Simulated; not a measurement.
# CH4BBrO: a spread of methods and bases

Aim: run CH4BBrO under a spread of inputs, and see what each costs and gives.

Computed with an electronic-structure code, Gaussian basis. Level: the settings change from run to run.

### Step 1. The relaxed structure

An earlier PBE0-D4 in a triple-zeta def2 set relaxation fixed the geometry.

8 atoms, charge 0, spin multiplicity 1.

Atoms are counted from 1 here; the program's logs count them from 0.

Bond lengths: O1–B2 1.351 Å, O1–H5 0.960 Å, B2–C3 1.568 Å, B2–H6 1.200 Å, C3–Br4 1.960 Å, C3–H7 1.088 Å, C3–H8 1.088 Å. Angles: B2–O1–H5 113.4°, O1–B2–C3 117.9°, O1–B2–H6 121.0°, C3–B2–H6 121.1°, B2–C3–Br4 101.5°, B2–C3–H7 115.6°, B2–C3–H8 115.4°, Br4–C3–H7 105.7°, Br4–C3–H8 106.5°, H7–C3–H8 110.8°.

### Step 2. RPA/def2-mTZVP

Options: charge -1, multiplicity 2, restricted open-shell orbitals, a point charge of 1.00 e beside it.

Input file in.yaml:

```yaml
crystal:
  periodic: [false, false, false]
  atoms:
    - {symbol: O, position_ang: [-0.322370, 1.396908, -0.772158]}
    - {symbol: B, position_ang: [-0.208036, 0.519188, 0.248837]}
    - {symbol: C, position_ang: [0.624305, -0.786832, 0.002741]}
    - {symbol: Br, position_ang: [-0.796047, -2.124950, -0.182211]}
    - {symbol: H, position_ang: [-0.888735, 2.145272, -0.570020]}
    - {symbol: H, position_ang: [-0.744661, 0.722637, 1.303048]}
    - {symbol: H, position_ang: [1.235307, -1.119900, 0.838606]}
    - {symbol: H, position_ang: [1.192438, -0.809423, -0.924743]}
basis:
  gaussian: {orbitals: def2-mTZVP, point_charges: [{charge: 1.00, position_ang: [4.138, 0.997, -0.435]}]}
total_charge: -1
magnetization: {spin_polarized: false, initial_magnetization: 1}
hamiltonian: {xc: {name: r2SCAN}}
correlation: {method: rpa}
```

Started as:

```bash
dft run in.yaml --threads 2 --pin off --events-out ev --progress --plain --max-ram 4352MiB
```

Standard output:

```text
Functional definition: r2SCAN
  name "r2SCAN"
  cite "Furness, Kaplan, Ning, Perdew & Sun, J. Phys. Chem. Lett. 11, 8208 (2020) doi:10.1021/acs.jpclett.0c02405"
  cite "Furness, Kaplan, Ning, Perdew & Sun, J. Phys. Chem. Lett. 11, 9248 (2020) doi:10.1021/acs.jpclett.0c03077"
  parent r2scan
  parameter k0 = 0.174
  parameter k1 = 0.065
  parameter a1 = 4.9479
  exchange = r2scan_x(k0 = k0, k1 = k1, a1 = a1)
  correlation = r2scan_c
1026 factors; integrals over basis functions are off by at most 1.1e-3 eV
mean field evaluation 1: about -73868.4161 eV, gradient 5.0e1 eV
mean field evaluation 2: about -73868.4114 eV, gradient 5.0e1 eV
mean field evaluation 4: about -73874.2959 eV, gradient 8.1e0 eV
mean field evaluation 8: about -73874.4582 eV, gradient 3.2e-1 eV
mean field evaluation 16: about -73874.4584 eV, gradient 9.9e-5 eV
mean field -73874.45836025 eV, -2714.8362708328 hartree, gradient 4.5e-6 eV, S^2 0.750000; 0 other end points of the search recorded, 0 dependent functions left out
mean field evaluation 32: about -73805.9102 eV, gradient 1.8e-1 eV
12 core orbitals not correlated: weight in the atoms' cores, before any rotation towards them, 1.000 or more for the frozen orbitals, at most 0.000 for the correlated occupied ones
reference -73805.02018937 eV, -2712.2844651199 hartree; 18, 17 occupied and 80, 81 virtual orbitals, 1026 factors
Total energy: -73831.44120970 eV, -2713.2554197080 hartree
```

It took 6.5 s on 2 threads of AMD EPYC 7R13, shared host; peak memory 0.37 GiB.

### Step 3. PBE/aug-pcseg-2

Options: D3(BJ) dispersion, high accuracy.

in.yaml: that of step 2 with these lines changed.

```diff
@@ -12,6 +12,5 @@
 basis:
-  gaussian: {orbitals: def2-mTZVP, point_charges: [{charge: 1.00, position_ang: [4.138, 0.997, -0.435]}]}
-total_charge: -1
-magnetization: {spin_polarized: false, initial_magnetization: 1}
-hamiltonian: {xc: {name: r2SCAN}}
-correlation: {method: rpa}
+  gaussian: {orbitals: aug-pcseg-2}
+hamiltonian: {xc: {name: PBE}, dispersion: d3bj}
+accuracy: high
+output: {forces: true}
```

The command is unchanged.

Standard output:

```text
Functional definition: PBE
  name "PBE"
  cite "Perdew, Burke & Ernzerhof, Phys. Rev. Lett. 77, 3865 (1996) doi:10.1103/PhysRevLett.77.3865"
  parent pbe
  parameter kappa = 0.804
  parameter beta = 0.06672455060314922
  exchange = pbe_x(kappa = kappa, mu = beta*pi^2/3)
  correlation = pbe_c(beta = beta)
4287 factors; integrals over basis functions are off by at most 4.5e-9 eV
mean field evaluation 1: about -73844.9196 eV, gradient 8.6e1 eV
mean field evaluation 2: about -73753.5972 eV, gradient 1.9e2 eV
mean field evaluation 4: about -73858.9920 eV, gradient 3.1e1 eV
mean field evaluation 8: about -73860.8979 eV, gradient 3.6e-1 eV
mean field evaluation 16: about -73860.8982 eV, gradient 6.7e-5 eV
mean field -73860.89817254 eV, -2714.3379431259 hartree, gradient 2.7e-8 eV, S^2 0.000000; 0 other end points of the search recorded, 0 dependent functions left out
the calculation of the forces begins
reference -73860.89817915 eV, -2714.3379433688 hartree; 29, 29 occupied and 260, 260 virtual orbitals, 4287 factors
Total energy: -73861.04613119 eV, -2714.3433805060 hartree
Atom 0 at    -0.322370     1.396908    -0.772158 Å, force     0.222890    -0.040583    -0.460654 eV/Å
Atom 1 at    -0.208036     0.519188     0.248837 Å, force     0.013136    -0.222591     0.289861 eV/Å
Atom 2 at     0.624305    -0.786832     0.002741 Å, force     0.102081     0.211621     0.030059 eV/Å
Atom 3 at    -0.796047    -2.124950    -0.182211 Å, force    -0.284330    -0.256748    -0.034194 eV/Å
Atom 4 at    -0.888735     2.145272    -0.570020 Å, force    -0.265093     0.359536     0.092779 eV/Å
Atom 5 at    -0.744661     0.722637     1.303048 Å, force    -0.059989     0.023036     0.108380 eV/Å
Atom 6 at     1.235307    -1.119900     0.838606 Å, force     0.136918    -0.064151     0.163140 eV/Å
Atom 7 at     1.192438    -0.809423    -0.924743 Å, force     0.134387    -0.010122    -0.189372 eV/Å
Dipole moment:     0.106739     0.388179     0.095998 e Å
```

It took 31 s on 2 threads of AMD EPYC 7R13, shared host; peak memory 2.3 GiB.

Largest force 0.513 eV/Å, dipole 1.99 D.

### Step 4. SPW92/aug-cc-pVDZ

This run has charge -1, multiplicity 2, the search for lower states set to full.

in.yaml: that of step 3 with these lines changed.

```diff
@@ -12,5 +12,7 @@
 basis:
-  gaussian: {orbitals: aug-pcseg-2}
-hamiltonian: {xc: {name: PBE}, dispersion: d3bj}
-accuracy: high
+  gaussian: {orbitals: aug-cc-pVDZ}
+total_charge: -1
+magnetization: {spin_polarized: true, initial_magnetization: 1}
+hamiltonian: {xc: {name: SPW92}}
+scf: {lower_state_search: full}
 output: {forces: true}
```

Launched as before.

Standard output:

```text
Functional definition: SPW92
  name "SPW92"
  cite "Dirac, Proc. Camb. Phil. Soc. 26, 376 (1930) doi:10.1017/S0305004100016108"
  cite "Slater, Phys. Rev. 81, 385 (1951) doi:10.1103/PhysRev.81.385"
  cite "Perdew & Wang, Phys. Rev. B 45, 13244 (1992) doi:10.1103/PhysRevB.45.13244"
  exchange = slater_x
  correlation = pw_c
1305 factors; their error is unknown
mean field evaluation 1: about -73733.8159 eV, gradient 4.2e1 eV
mean field evaluation 2: about -73650.7160 eV, gradient 1.1e2 eV
mean field evaluation 4: about -73741.8134 eV, gradient 1.3e1 eV
mean field evaluation 8: about -73743.1187 eV, gradient 5.4e-1 eV
mean field evaluation 16: about -73743.0787 eV, gradient 4.1e-2 eV
mean field evaluation 32: about -73743.0787 eV, gradient 7.0e-6 eV
mean field evaluation 64: about -73742.8760 eV, gradient 1.1e0 eV
mean field evaluation 96: about -73734.5453 eV, gradient 4.0e1 eV
mean field evaluation 128: about -73743.0787 eV, gradient 7.1e-3 eV
mean field evaluation 160: about -73743.0787 eV, gradient 7.6e-4 eV
mean field -73743.07870778 eV, -2710.0081576568 hartree, gradient 7.0e-6 eV, S^2 0.750217; 14 other end points of the search recorded, 0 dependent functions left out
the calculation of the forces begins
reference -73743.07874168 eV, -2710.0081589028 hartree; 30, 29 occupied and 111, 112 virtual orbitals, 1305 factors
Total energy: -73743.07874168 eV, -2710.0081589028 hartree
Atom 0 at    -0.322370     1.396908    -0.772158 Å, force     0.429694    -0.400779    -0.952271 eV/Å
Atom 1 at    -0.208036     0.519188     0.248837 Å, force     1.197399    -0.554603     0.286026 eV/Å
Atom 2 at     0.624305    -0.786832     0.002741 Å, force     0.168518     1.817948     0.385652 eV/Å
Atom 3 at    -0.796047    -2.124950    -0.182211 Å, force    -1.365355    -1.594383    -0.269272 eV/Å
Atom 4 at    -0.888735     2.145272    -0.570020 Å, force    -0.691683     0.922831     0.243200 eV/Å
Atom 5 at    -0.744661     0.722637     1.303048 Å, force    -0.354970    -0.029108     0.373618 eV/Å
Atom 6 at     1.235307    -1.119900     0.838606 Å, force     0.324191    -0.151686     0.475672 eV/Å
Atom 7 at     1.192438    -0.809423    -0.924743 Å, force     0.292206    -0.010219    -0.542624 eV/Å
Dipole moment:    -0.153106    -1.497797    -0.238976 e Å
```

It took 13 s on 2 threads of AMD EPYC 7R13, shared host; peak memory 0.42 GiB.

Largest force 2.116 eV/Å, ⟨S²⟩ 0.750.

### Step 5. SVWN5/ANO-RCC-VTZP

Set apart from the defaults: charge +1, multiplicity 2.

in.yaml: that of step 4 with these lines changed.

```diff
@@ -12,7 +12,5 @@
 basis:
-  gaussian: {orbitals: aug-cc-pVDZ}
-total_charge: -1
+  gaussian: {orbitals: ANO-RCC-VTZP}
+total_charge: 1
 magnetization: {spin_polarized: true, initial_magnetization: 1}
-hamiltonian: {xc: {name: SPW92}}
-scf: {lower_state_search: full}
-output: {forces: true}
+hamiltonian: {xc: {name: SVWN5}}
```

Launched as before.

Standard output:

```text
Functional definition: SVWN5
  name "SVWN5"
  cite "Dirac, Proc. Camb. Phil. Soc. 26, 376 (1930) doi:10.1017/S0305004100016108"
  cite "Slater, Phys. Rev. 81, 385 (1951) doi:10.1103/PhysRev.81.385"
  cite "Vosko, Wilk & Nusair, Can. J. Phys. 58, 1200 (1980) doi:10.1139/p80-159"
  exchange = slater_x
  correlation = vwn5_c
1347 factors; their error is unknown
mean field evaluation 1: about -74577.7778 eV, gradient 8.3e1 eV
mean field evaluation 2: about -74305.8501 eV, gradient 1.9e2 eV
mean field evaluation 4: about -74590.7413 eV, gradient 5.8e1 eV
mean field evaluation 8: about -74607.4011 eV, gradient 1.7e0 eV
mean field evaluation 16: about -74607.3735 eV, gradient 6.4e-2 eV
mean field evaluation 32: about -74607.3736 eV, gradient 2.6e-5 eV
mean field -74607.37357380 eV, -2741.7704081430 hartree, gradient 5.5e-6 eV, S^2 0.750847; 5 other end points of the search recorded, 0 dependent functions left out
reference -74607.37362363 eV, -2741.7704099742 hartree; 29, 28 occupied and 160, 161 virtual orbitals, 1347 factors
Total energy: -74607.37362363 eV, -2741.7704099742 hartree
Relativity: scalar
```

Run time: 7.5 s. Hardware: 2 threads of AMD EPYC 7R13, shared host; peak memory 0.45 GiB.

⟨S²⟩ 0.751.

### Step 6. B97/ANO-RCC-VTZP

This run has density fitting with def2-universal-jkfit.

in.yaml: that of step 5 with these lines changed.

```diff
@@ -12,5 +12,3 @@
 basis:
-  gaussian: {orbitals: ANO-RCC-VTZP}
-total_charge: 1
-magnetization: {spin_polarized: true, initial_magnetization: 1}
-hamiltonian: {xc: {name: SVWN5}}
+  gaussian: {orbitals: ANO-RCC-VTZP, fitting: {mean_field: def2-universal-jkfit}}
+hamiltonian: {xc: {name: B97}}
```

Launched as before.

Standard output:

```text
Functional definition: B97
  name "B97"
  cite "Becke, J. Chem. Phys. 107, 8554 (1997) doi:10.1063/1.475007"
  parameter cx = 0.1943
  parameter cx0 = 0.8094
  parameter cx1 = 0.5073
  parameter cx2 = 0.7481
  parameter css0 = 0.1737
  parameter css1 = 2.3487
  parameter css2 = -2.4868
  parameter cos0 = 0.9454
  parameter cos1 = 0.7471
  parameter cos2 = -4.5961
  exchange = spin_sum(e_x_unif_s*poly(b97_u_x, cx0, cx1, cx2)) + cx*exact_x
  correlation = spin_sum(e_c_pw_same_spin*poly(b97_u_same, css0, css1, css2))
      + integral(e_c_pw_opposite_spin*poly(b97_u_opposite, cos0, cos1, cos2))
565 factors; integrals over basis functions are off by at most 9.2e-1 eV
mean field evaluation 1: about -74738.6824 eV, gradient 6.4e1 eV
mean field evaluation 2: about -74725.1765 eV, gradient 1.0e2 eV
mean field evaluation 4: about -74746.5298 eV, gradient 7.3e0 eV
mean field evaluation 8: about -74746.6432 eV, gradient 5.0e-2 eV
mean field -74746.64318210 eV, -2746.8884718477 hartree, gradient 3.6e-5 eV, S^2 0.000000; 0 other end points of the search recorded, 0 dependent functions left out
reference -74746.64321834 eV, -2746.8884731794 hartree; 29, 29 occupied and 160, 160 virtual orbitals, 565 factors
Total energy: -74746.64321834 eV, -2746.8884731794 hartree
Relativity: scalar
```

Run time: 7 s. Hardware: 2 threads of AMD EPYC 7R13, shared host; peak memory 0.35 GiB.

[end of part 1 of 2]
